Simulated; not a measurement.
# AlGaHS (doublet): correlated methods under varied settings, part 2 of 2

Gaussian basis; the settings change from run to run. Earlier steps stand in the parts before.

## (7) CCSD(T) on ROHF/cc-pVDZ

Contents of in.yaml:

```yaml
crystal:
  periodic: [false, false, false]
  atoms:
    - {symbol: Al, position_ang: [0.000000, 0.272123, 2.378415]}
    - {symbol: Ga, position_ang: [0.000000, -0.163830, 0.030369]}
    - {symbol: S, position_ang: [0.000000, 0.153246, -2.178311]}
    - {symbol: H, position_ang: [0.000000, -0.826862, 3.528768]}
basis:
  gaussian: {orbitals: cc-pVDZ}
magnetization: {spin_polarized: false, initial_magnetization: 1}
correlation: {method: ccsd_t, electrons: valence}
accuracy: high
```

On the command line:

```console
$ dft run in.yaml --threads 1 --pin off --events-out ev --progress --plain --max-ram 2393MiB
```

The program printed:

```text
Functional definition: HF
  name "HF"
  cite "Fock, Z. Phys. 61, 126 (1930) doi:10.1007/BF01340294"
  parent pbe
  exchange = exact_x
  correlation = 0
1397 factors; integrals over basis functions are off by at most 4.4e-9 eV
mean field evaluation 1: about -69744.8154 eV, gradient 2.6e1 eV
mean field evaluation 2: about -69744.8216 eV, gradient 2.6e1 eV
mean field evaluation 4: about -69748.5006 eV, gradient 7.9e0 eV
mean field evaluation 8: about -69749.0709 eV, gradient 3.3e-1 eV
mean field evaluation 16: about -69749.0740 eV, gradient 2.4e-8 eV
mean field evaluation 32: about -69747.8868 eV, gradient 5.1e-2 eV
mean field evaluation 64: about -69746.0710 eV, gradient 1.5e-3 eV
mean field evaluation 96: about -69748.9685 eV, gradient 1.4e0 eV
mean field evaluation 128: about -69745.9200 eV, gradient 3.2e0 eV
mean field evaluation 160: about -69746.1130 eV, gradient 1.4e1 eV
mean field evaluation 192: about -69747.8360 eV, gradient 1.8e-1 eV
mean field evaluation 224: about -69745.5737 eV, gradient 9.1e0 eV
mean field evaluation 256: about -69719.9152 eV, gradient 7.3e1 eV
mean field evaluation 288: about -69744.0045 eV, gradient 7.6e-3 eV
mean field evaluation 320: about -69747.8869 eV, gradient 8.1e-4 eV
mean field evaluation 352: about -69746.0670 eV, gradient 2.5e-1 eV
mean field evaluation 384: about -69745.2833 eV, gradient 4.8e0 eV
mean field evaluation 416: about -69744.9501 eV, gradient 6.3e0 eV
mean field evaluation 448: about -69747.8372 eV, gradient 2.6e-3 eV
mean field evaluation 480: about -69745.6375 eV, gradient 8.6e-1 eV
mean field evaluation 512: about -69741.8177 eV, gradient 1.7e1 eV
mean field evaluation 544: about -69740.5949 eV, gradient 4.7e-2 eV
mean field evaluation 576: about -69745.0290 eV, gradient 3.1e0 eV
mean field evaluation 608: about -69747.8372 eV, gradient 1.4e-3 eV
mean field evaluation 640: about -69748.2100 eV, gradient 7.1e-2 eV
mean field evaluation 672: about -69740.5905 eV, gradient 3.7e-1 eV
mean field evaluation 704: about -69744.1419 eV, gradient 1.5e-2 eV
mean field evaluation 736: about -69742.3144 eV, gradient 5.0e0 eV
mean field evaluation 768: about -69744.2441 eV, gradient 4.5e-2 eV
mean field -69749.07402967 eV, -2563.2311929700 hartree, gradient 2.9e-8 eV, S^2 0.750000; 15 other end points of the search recorded, 0 dependent functions left out
mean field evaluation 800: about -69748.9070 eV, gradient 2.9e0 eV
mean field evaluation 832: about -69749.1403 eV, gradient 1.3e-1 eV
mean field evaluation 864: about -69748.8279 eV, gradient 1.2e0 eV
mean field evaluation 896: about -69748.9339 eV, gradient 1.2e0 eV
determinant -69749.07402967 eV, -2563.2311929700 hartree, with singles and doubles -69756.76932022 eV, -2563.5139896815 hartree
determinant -69748.21008700 eV, -2563.1994436623 hartree, with singles and doubles -69756.55171211 eV, -2563.5059927310 hartree
determinant -69748.20267131 eV, -2563.1991711409 hartree, with singles and doubles -69756.65138271 eV, -2563.5096555581 hartree
determinant -69747.88686265 eV, -2563.1875653868 hartree, with singles and doubles -69755.42686364 eV, -2563.4646553123 hartree
determinant -69747.83716303 eV, -2563.1857389593 hartree, with singles and doubles -69755.70716640 eV, -2563.4749562487 hartree
determinant -69746.07099499 eV, -2563.1208334810 hartree, with singles and doubles -69753.60309637 eV, -2563.3976331013 hartree
determinant -69745.63143680 eV, -2563.1046800154 hartree, with singles and doubles -69753.86804692 eV, -2563.4073698543 hartree
determinant -69749.07402967 eV, -2563.2311929700 hartree, with singles and doubles -69756.77508340 eV, -2563.5142014744 hartree
determinant -69748.21008700 eV, -2563.1994436623 hartree, with singles and doubles -69756.70081079 eV, -2563.5114720063 hartree
determinant -69748.20267131 eV, -2563.1991711409 hartree, with singles and doubles -69756.72507750 eV, -2563.5123637916 hartree
mean field evaluation 928: about -69749.0740 eV, gradient 6.3e-8 eV
19 core orbitals not correlated: weight in the atoms' cores, before any rotation towards them, 1.000 or more for the frozen orbitals, at most 0.000 for the correlated occupied ones
reference -69749.07402967 eV, -2563.2311929700 hartree; 12, 11 occupied and 37, 38 virtual orbitals, 1397 factors
second order -6.81894783 eV of doubles, -0.02737588 eV of singles
cycle   1  -7.70104993 eV  change    3.8e-6 eV  update   4.0e-6
cycle   2  -7.70104885 eV  change    1.1e-6 eV  update   3.1e-6
cycle   3  -7.70104837 eV  change    4.8e-7 eV  update   2.5e-6
cycle   4  -7.70105025 eV  change   -1.9e-6 eV  update   1.1e-6
cycle   5  -7.70105063 eV  change   -3.8e-7 eV  update   6.3e-7
cycle   6  -7.70105027 eV  change    3.6e-7 eV  update   3.2e-7
cycle   7  -7.70104994 eV  change    3.3e-7 eV  update   1.8e-7
cycle   8  -7.70104992 eV  change    1.4e-8 eV  update   1.1e-7
cycle   9  -7.70104992 eV  change   5.5e-10 eV  update   6.5e-8
cycle  10  -7.70104962 eV  change    3.0e-7 eV  update   1.3e-7
cycle  11  -7.70104964 eV  change   -1.3e-8 eV  update   7.1e-8
cycle  12  -7.70104964 eV  change   -5.6e-9 eV  update   3.0e-8
cycle  13  -7.70104964 eV  change  -1.8e-10 eV  update   1.8e-8
cycle  14  -7.70104965 eV  change   -3.1e-9 eV  update   1.1e-8
cycle  15  -7.70104965 eV  change   3.2e-10 eV  update   5.5e-9
cycle  16  -7.70104964 eV  change    1.9e-9 eV  update   2.9e-9
cycle  17  -7.70104964 eV  change   2.1e-10 eV  update   1.4e-9
perturbative correction -0.44762182 eV, -0.0164497985 hartree
Total energy: -69757.22270114 eV, -2563.5306511229 hartree
```

Wall time 78 s (1 thread of Arm Neoverse V2, shared host); peak memory 0.33 GiB.

From the report: correlation -8.1487 eV; T1 0.036; largest double amplitude 0.05.

## (8) MP2 on UHF/cc-pVDZ

in.yaml, as its differences from that of step 7:

```diff
@@ -8,5 +8,4 @@
 basis:
-  gaussian: {orbitals: cc-pVDZ}
-magnetization: {spin_polarized: false, initial_magnetization: 1}
-correlation: {method: ccsd_t, electrons: valence}
-accuracy: high
+  gaussian: {orbitals: cc-pVDZ, point_charges: [{charge: -1.00, position_ang: [3.738, -0.366, -0.720]}]}
+magnetization: {spin_polarized: true, initial_magnetization: 1}
+correlation: {method: mp2, electrons: valence}
```

Same command.

The program printed:

```text
Functional definition: HF
  name "HF"
  cite "Fock, Z. Phys. 61, 126 (1930) doi:10.1007/BF01340294"
  parent pbe
  exchange = exact_x
  correlation = 0
740 factors; integrals over basis functions are off by at most 1.1e-3 eV
mean field evaluation 1: about -69745.1680 eV, gradient 1.9e1 eV
mean field evaluation 2: about -69745.1724 eV, gradient 1.9e1 eV
mean field evaluation 4: about -69749.1628 eV, gradient 2.9e0 eV
mean field evaluation 8: about -69749.3923 eV, gradient 2.0e-1 eV
mean field evaluation 16: about -69749.3991 eV, gradient 7.1e-6 eV
mean field evaluation 32: about -69749.4075 eV, gradient 4.4e-2 eV
mean field evaluation 64: about -69749.3964 eV, gradient 2.8e-1 eV
mean field evaluation 96: about -69749.3750 eV, gradient 8.6e-1 eV
mean field evaluation 128: about -69748.9380 eV, gradient 9.5e-1 eV
mean field evaluation 160: about -69749.2190 eV, gradient 1.3e0 eV
mean field evaluation 192: about -69748.9958 eV, gradient 1.9e0 eV
mean field evaluation 224: about -69749.3978 eV, gradient 4.1e-2 eV
mean field evaluation 256: about -69749.3991 eV, gradient 1.0e-5 eV
mean field -69749.40770653 eV, -2563.2434553682 hartree, gradient 1.8e-6 eV, S^2 1.212163; 23 other end points of the search recorded, 0 dependent functions left out
19 core orbitals not correlated: weight in the atoms' cores, before any rotation towards them, 1.000 or more for the frozen orbitals, at most 0.000 for the correlated occupied ones
reference -69749.40770653 eV, -2563.2434553682 hartree; 12, 11 occupied and 37, 38 virtual orbitals, 740 factors
second order -6.21754591 eV of doubles, -0.00000000 eV of singles
Total energy: -69755.62525243 eV, -2563.4719459659 hartree
```

It took 24 s on 1 thread of Arm Neoverse V2, shared host.

From the report: ⟨S²⟩ of the determinant 1.212 (pure doublet: 0.75).

## (9) BCCD(T) on UHF/cc-pVDZ

in.yaml, as its differences from that of step 8:

```diff
@@ -8,4 +8,4 @@
 basis:
-  gaussian: {orbitals: cc-pVDZ, point_charges: [{charge: -1.00, position_ang: [3.738, -0.366, -0.720]}]}
+  gaussian: {orbitals: cc-pVDZ}
 magnetization: {spin_polarized: true, initial_magnetization: 1}
-correlation: {method: mp2, electrons: valence}
+correlation: {method: bccd_t, electrons: outside_noble_gas}
```

The command is unchanged.

The program printed:

```text
Functional definition: HF
  name "HF"
  cite "Fock, Z. Phys. 61, 126 (1930) doi:10.1007/BF01340294"
  parent pbe
  exchange = exact_x
  correlation = 0
740 factors; integrals over basis functions are off by at most 1.1e-3 eV
mean field evaluation 1: about -69744.8245 eV, gradient 1.9e1 eV
mean field evaluation 2: about -69744.8291 eV, gradient 1.9e1 eV
mean field evaluation 4: about -69748.9074 eV, gradient 2.9e0 eV
mean field evaluation 8: about -69749.1392 eV, gradient 1.8e-1 eV
mean field evaluation 16: about -69744.2023 eV, gradient 2.4e1 eV
mean field evaluation 32: about -69749.0528 eV, gradient 1.7e0 eV
mean field evaluation 64: about -69748.2397 eV, gradient 3.3e-1 eV
mean field evaluation 96: about -69748.9936 eV, gradient 1.7e0 eV
mean field evaluation 128: about -69748.9164 eV, gradient 1.9e0 eV
mean field evaluation 160: about -69746.8010 eV, gradient 2.6e0 eV
mean field evaluation 192: about -69749.0936 eV, gradient 1.5e0 eV
mean field evaluation 224: about -69747.6553 eV, gradient 2.5e0 eV
mean field evaluation 256: about -69748.0934 eV, gradient 4.8e-4 eV
mean field evaluation 288: about -69748.5915 eV, gradient 2.7e-2 eV
mean field evaluation 320: about -69747.6207 eV, gradient 4.4e-1 eV
mean field evaluation 352: about -69746.3886 eV, gradient 1.9e0 eV
mean field evaluation 384: about -69745.7958 eV, gradient 5.3e0 eV
mean field evaluation 416: about -69745.6687 eV, gradient 6.3e0 eV
mean field evaluation 448: about -69746.1721 eV, gradient 2.9e0 eV
mean field evaluation 480: about -69749.1016 eV, gradient 1.5e-1 eV
mean field evaluation 512: about -69748.3286 eV, gradient 5.7e-2 eV
mean field evaluation 544: about -69748.5698 eV, gradient 6.7e-1 eV
mean field evaluation 576: about -69748.2242 eV, gradient 2.4e-3 eV
mean field evaluation 608: about -69746.5698 eV, gradient 2.6e-1 eV
mean field evaluation 640: about -69746.7828 eV, gradient 1.3e0 eV
mean field evaluation 672: about -69747.1788 eV, gradient 3.6e-1 eV
mean field evaluation 704: about -69748.2348 eV, gradient 5.9e-2 eV
mean field evaluation 736: about -69748.1262 eV, gradient 1.2e0 eV
mean field evaluation 768: about -69747.6237 eV, gradient 1.6e0 eV
mean field evaluation 800: about -69748.2316 eV, gradient 3.0e-1 eV
mean field evaluation 832: about -69747.8917 eV, gradient 8.2e-1 eV
mean field evaluation 864: about -69745.1320 eV, gradient 8.2e-2 eV
mean field evaluation 896: about -69746.9813 eV, gradient 1.7e1 eV
mean field evaluation 928: about -69747.9265 eV, gradient 2.3e-1 eV
mean field evaluation 960: about -69748.5912 eV, gradient 4.9e-2 eV
mean field evaluation 992: about -69748.5772 eV, gradient 2.9e-1 eV
mean field evaluation 1024: about -69748.2478 eV, gradient 3.1e-3 eV
mean field evaluation 1056: about -69748.2474 eV, gradient 4.2e-2 eV
mean field evaluation 1088: about -69748.8612 eV, gradient 1.1e0 eV
mean field evaluation 1120: about -69749.0277 eV, gradient 2.7e-1 eV
mean field evaluation 1152: about -69748.0934 eV, gradient 1.9e-6 eV
mean field -69749.14135040 eV, -2563.2336669612 hartree, gradient 3.3e-6 eV, S^2 0.783403; 32 other end points of the search recorded, 0 dependent functions left out
determinant -69749.14135040 eV, -2563.2336669612 hartree, with singles and doubles -69756.22004859 eV, -2563.4938043216 hartree
determinant -69749.10694193 eV, -2563.2324024733 hartree, with singles and doubles -69756.11374837 eV, -2563.4898978605 hartree
determinant -69749.09577378 eV, -2563.2319920513 hartree, with singles and doubles -69756.17384681 eV, -2563.4921064376 hartree
determinant -69748.59157701 eV, -2563.2134631616 hartree, with singles and doubles -69755.00917441 eV, -2563.4493055162 hartree
determinant -69748.32891104 eV, -2563.2038103655 hartree, with singles and doubles -69754.67364360 eV, -2563.4369749863 hartree
determinant -69748.24780686 eV, -2563.2008298416 hartree, with singles and doubles -69754.76641768 eV, -2563.4403843709 hartree
determinant -69748.23509230 eV, -2563.2003625904 hartree, with singles and doubles -69755.39087532 eV, -2563.4633327659 hartree
determinant -69748.22416352 eV, -2563.1999609651 hartree, with singles and doubles -69754.60402472 eV, -2563.4344165398 hartree
determinant -69748.09339849 eV, -2563.1951554386 hartree, with singles and doubles -69754.83336358 eV, -2563.4428445875 hartree
determinant -69747.98962447 eV, -2563.1913418139 hartree, with singles and doubles -69754.88172239 eV, -2563.4446217408 hartree
determinant -69747.92163407 eV, -2563.1888432128 hartree, with singles and doubles -69755.14227209 eV, -2563.4541967657 hartree
determinant -69747.62492794 eV, -2563.1779394637 hartree, with singles and doubles -69754.57116898 eV, -2563.4332091135 hartree
determinant -69747.30572630 eV, -2563.1662090198 hartree, with singles and doubles -69754.52975474 eV, -2563.4316871683 hartree
determinant -69747.19589627 eV, -2563.1621728406 hartree, with singles and doubles -69753.27177852 eV, -2563.3854573950 hartree
determinant -69746.50106936 eV, -2563.1366384226 hartree, with singles and doubles -69753.21373875 eV, -2563.3833244726 hartree
determinant -69746.07490927 eV, -2563.1209773280 hartree, with singles and doubles -69753.14454915 eV, -2563.3807818018 hartree
determinant -69745.84631351 eV, -2563.1125765887 hartree, with singles and doubles -69752.98786581 eV, -2563.3750237952 hartree
determinant -69745.71086257 eV, -2563.1075988588 hartree, with singles and doubles -69752.22234277 eV, -2563.3468913424 hartree
determinant -69749.14135040 eV, -2563.2336669612 hartree, with singles and doubles -69756.22356580 eV, -2563.4939335767 hartree
determinant -69749.10694193 eV, -2563.2324024733 hartree, with singles and doubles -69756.18283792 eV, -2563.4924368546 hartree
determinant -69749.09577378 eV, -2563.2319920513 hartree, with singles and doubles -69756.20440903 eV, -2563.4932295783 hartree
24 core orbitals not correlated: weight in the atoms' cores, before any rotation towards them, 0.997 or more for the frozen orbitals, at most 0.002 for the correlated occupied ones
reference -69749.14135040 eV, -2563.2336669612 hartree; 7, 6 occupied and 37, 38 virtual orbitals, 740 factors
second order -6.21479728 eV of doubles, -0.00000000 eV of singles
cycle   1  -6.99769825 eV  change    8.5e-2 eV  update   4.9e-2
cycle   2  -7.02569646 eV  change   -2.8e-2 eV  update   1.6e-2
cycle   3  -7.03120786 eV  change   -5.5e-3 eV  update   6.0e-3
cycle   4  -7.02578402 eV  change    5.4e-3 eV  update   2.2e-3
cycle   5  -7.02647164 eV  change   -6.9e-4 eV  update   1.7e-3
cycle   6  -7.02691387 eV  change   -4.4e-4 eV  update   1.1e-3
cycle   7  -7.02734323 eV  change   -4.3e-4 eV  update   7.9e-4
cycle   8  -7.02724001 eV  change    1.0e-4 eV  update   5.2e-4
cycle   9  -7.02712269 eV  change    1.2e-4 eV  update   3.3e-4
cycle  10  -7.02708153 eV  change    4.1e-5 eV  update   2.0e-4
cycle  11  -7.02699826 eV  change    8.3e-5 eV  update   1.0e-4
cycle  12  -7.02701503 eV  change   -1.7e-5 eV  update   5.6e-5
cycle  13  -7.02701208 eV  change    3.0e-6 eV  update   3.5e-5
cycle  14  -7.02701710 eV  change   -5.0e-6 eV  update   2.1e-5
cycle  15  -7.02701195 eV  change    5.1e-6 eV  update   1.3e-5
perturbative correction -0.44251703 eV, -0.0162622008 hartree
Total energy: -69756.61087938 eV, -2563.5081670882 hartree
```

Wall time 79 s (1 thread of Arm Neoverse V2, shared host).

From the report: ⟨S²⟩ of the determinant 0.783 (pure doublet: 0.75); correlation -7.4695 eV; largest double amplitude 0.05.

## (10) All runs side by side

```tsv
level	correlated	functions	energy (eV)	time
CCSD(T)/cc-pVDZ (on B3LYP orbitals)	valence	68	-69757.1256	16 s
CCSD(T) on ROHF/cc-pVDZ	outside noble gas	68	-69756.6164	10 s
HF (UHF)/def2-SVP		73	-69737.5542	21 s
BCCD/cc-pVDZ (on B3LYP orbitals)	outside noble gas	68	-69755.8675	35 s
CISD/cc-pVDZ	outside noble gas	68	-69755.4074	6.5 s
CCSD(T) on ROHF/cc-pVDZ	valence	68	-69757.2227	78 s
MP2 on UHF/cc-pVDZ (beside a point charge)	valence	68	-69755.6253	24 s
BCCD(T) on UHF/cc-pVDZ	outside noble gas	68	-69756.6109	79 s
```

## (11) What came out

What follows sums up all 2 parts.

```
quantity                         value
    runs                             8
quickest           CISD/cc-pVDZ, 6.5 s
 slowest  BCCD(T) on UHF/cc-pVDZ, 79 s
```

Total energies in different bases, with other cores or another treatment of relativity can't be set against each other. «valence» and «outside noble gas» are the program's key words; the logs give how many orbitals each freezes, and for Ga to Kr the 3d shell needn't follow the word's plain sense. BCCD(T) on UHF/cc-pVDZ took 12 times as long as CISD/cc-pVDZ; the jobs differ in more than the method.
